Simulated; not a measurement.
# RuN₂+ (quartet): geometry optimisation

Where does this start of RuN₂+ (quartet) end when it is relaxed?

The runs use an electronic-structure code, Gaussian basis; UKS PBE0/def2-TZVP.

### 1 Where the work starts

3 atoms, charge 1, spin multiplicity 4.

Atoms are counted from 1 here; the program's logs count them from 0.

Bond lengths: Ru1–N2 1.999 Å, N2–N3 1.092 Å. Angles: Ru1–N2–N3 180.0°.

Coordinates:

```xyz
3
N2Ru
Ru    0.0000    0.0000   -1.6968
N     0.0000    0.0000    0.3025
N     0.0000    0.0000    1.3943
```

The start was built by rule and, where that kept it together, relaxed with GFN2-xTB. Sticks and bond lists go by distance. No spin-orbit coupling is included. Elements past krypton take def2 core potentials. 

### 2 Relaxation

File in.yaml:

```yaml
crystal:
  periodic: [false, false, false]
  atoms:
    - {symbol: Ru, position_ang: [0.000000, 0.000000, -1.696841]}
    - {symbol: N, position_ang: [0.000000, 0.000000, 0.302517]}
    - {symbol: N, position_ang: [0.000000, 0.000000, 1.394324]}
basis:
  gaussian: {orbitals: def2-TZVP}
total_charge: 1
magnetization: {spin_polarized: true, initial_magnetization: 3}
hamiltonian: {xc: pbe0}
relax: {f_tol: 0.004, max_steps: 80}
```

The run is started by

```sh
$ dft run in.yaml --threads 1 --pin off --events-out ev --progress --plain --max-ram 2176MiB
```

What it wrote:

```text
Functional definition: PBE0
  name "PBE0"
  cite "Adamo & Barone, J. Chem. Phys. 110, 6158 (1999) doi:10.1063/1.478522"
  cite "Perdew, Burke & Ernzerhof, Phys. Rev. Lett. 77, 3865 (1996) doi:10.1103/PhysRevLett.77.3865"
  parent pbe
  parameter a = 0.25
  parameter kappa = 0.804
  parameter beta = 0.06672455060314922
  exchange = (1 - a)*pbe_x(kappa = kappa, mu = beta*pi^2/3) + a*exact_x
  correlation = pbe_c(beta = beta)
688 factors; their error is unknown
mean field evaluation 1: about -5543.8982 eV, gradient 4.2e1 eV
mean field evaluation 2: about -5543.1299 eV, gradient 4.3e1 eV
mean field evaluation 4: about -5551.0670 eV, gradient 5.5e0 eV
mean field evaluation 8: about -5551.2055 eV, gradient 1.8e-1 eV
mean field evaluation 16: about -5551.2057 eV, gradient 1.0e-4 eV
mean field evaluation 32: about -5550.8914 eV, gradient 4.2e0 eV
mean field -5551.22728473 eV, -204.0038399567 hartree, gradient 1.6e-5 eV, S^2 3.756930; 8 other end points of the search recorded, 0 dependent functions left out
the calculation of the forces begins
reference -5551.22731217 eV, -204.0038409651 hartree; 16, 13 occupied and 86, 89 virtual orbitals, 688 factors
relax step   1: F+E_penalty+E_count = -5551.22728473 eV  Δ(F+E_penalty+E_count) = +0.000e0 eV  max|allowed force component| = 3.586e-1 eV/Å  Δτ_max = 0.0000 Å  (199 SCF iters, accepted)
these checks for a lower state are left out or cut short: starts, cluster_reference, orbital_swaps, neighbouring_geometries, increment
688 factors; their error is unknown
mean field evaluation 64: about -5551.2283 eV, gradient 3.0e-5 eV
mean field -5551.22833175 eV, -204.0038784343 hartree, gradient 6.6e-6 eV, S^2 3.756912; 0 other end points of the search recorded, 0 dependent functions left out
the calculation of the forces begins
reference -5551.22835909 eV, -204.0038794389 hartree; 16, 13 occupied and 86, 89 virtual orbitals, 688 factors
relax step   2: F+E_penalty+E_count = -5551.22833175 eV  Δ(F+E_penalty+E_count) = -1.047e-3 eV  max|allowed force component| = 1.443e-1 eV/Å  Δτ_max = 0.0053 Å  (71 SCF iters, accepted)
these checks for a lower state are left out or cut short: starts, cluster_reference, orbital_swaps, neighbouring_geometries, increment
688 factors; their error is unknown
mean field -5551.22862297 eV, -204.0038891364 hartree, gradient 2.0e-5 eV, S^2 3.756806; 0 other end points of the search recorded, 0 dependent functions left out
the calculation of the forces begins
reference -5551.22865024 eV, -204.0038901383 hartree; 16, 13 occupied and 86, 89 virtual orbitals, 688 factors
relax step   3: F+E_penalty+E_count = -5551.22862297 eV  Δ(F+E_penalty+E_count) = -2.912e-4 eV  max|allowed force component| = 4.941e-2 eV/Å  Δτ_max = 0.0042 Å  (68 SCF iters, accepted)
these checks for a lower state are left out or cut short: starts, cluster_reference, orbital_swaps, neighbouring_geometries, increment
688 factors; their error is unknown
mean field -5551.22864295 eV, -204.0038898704 hartree, gradient 3.6e-6 eV, S^2 3.756769; 0 other end points of the search recorded, 0 dependent functions left out
the calculation of the forces begins
reference -5551.22867019 eV, -204.0038908714 hartree; 16, 13 occupied and 86, 89 virtual orbitals, 688 factors
relax step   4: F+E_penalty+E_count = -5551.22864295 eV  Δ(F+E_penalty+E_count) = -1.997e-5 eV  max|allowed force component| = 1.145e-3 eV/Å  Δτ_max = 0.0013 Å  (71 SCF iters, accepted)
688 factors; their error is unknown
mean field evaluation 96: about -5550.6190 eV, gradient 1.3e1 eV
mean field evaluation 128: about -5551.2040 eV, gradient 4.0e-6 eV
mean field -5551.22864295 eV, -204.0038898704 hartree, gradient 3.6e-6 eV, S^2 3.756769; 9 other end points of the search recorded, 0 dependent functions left out
the calculation of the forces begins
reference -5551.22867019 eV, -204.0038908714 hartree; 16, 13 occupied and 86, 89 virtual orbitals, 688 factors
Total energy: -5551.22867019 eV, -204.0038908714 hartree
Atom 0 at    -0.000000    -0.000000    -1.707565 Å, force    -0.000003    -0.000000     0.000489 eV/Å
Atom 1 at     0.000001     0.000000     0.306894 Å, force     0.000004     0.000002    -0.001145 eV/Å
Atom 2 at    -0.000001    -0.000000     1.400671 Å, force    -0.000001    -0.000001     0.000656 eV/Å
Dipole moment:    -0.000000    -0.000000    -0.439687 e Å
```

It took 50 s on 1 thread of Arm Neoverse V2, shared host; peak memory 0.25 GiB.

Relaxation path:

| step | energy from step 1 (eV) | largest force component (eV/Å) |
| --- | --- | --- |
| 1 | 0.0000 | 0.3585 |
| 2 | -0.0010 | 0.1443 |
| 3 | -0.0013 | 0.0494 |
| 4 | -0.0014 | 0.0011 |

Bonds that changed most:

| bond | before (Å) | after (Å) | change (Å) |
| --- | --- | --- | --- |
| Ru1–N2 | 1.999 | 2.014 | +0.015 |
| N2–N3 | 1.092 | 1.094 | +0.002 |

Mulliken charges at the end point, from the report:

| atom | value (e) |
| --- | --- |
| Ru1 | 0.95 |
| N2 | 0.06 |
| N3 | -0.01 |

At the end: Bond lengths: Ru1–N2 2.014 Å, N2–N3 1.094 Å. Angles: Ru1–N2–N3 180.0°.

### 3 Summary of results

```
                  quantity          value
                     steps              4
             energy gained       0.001 eV
shift from the start (rms)        0.008 Å
              total energy  -5551.2287 eV
                      ⟨S²⟩          3.757
```

The bonds of the start are those of the end. Ru1–N2 went from 1.999 to 2.014 Å. No vibrations were run, so this is a stationary point, not a proven minimum, and this spin need not be the ground state's.
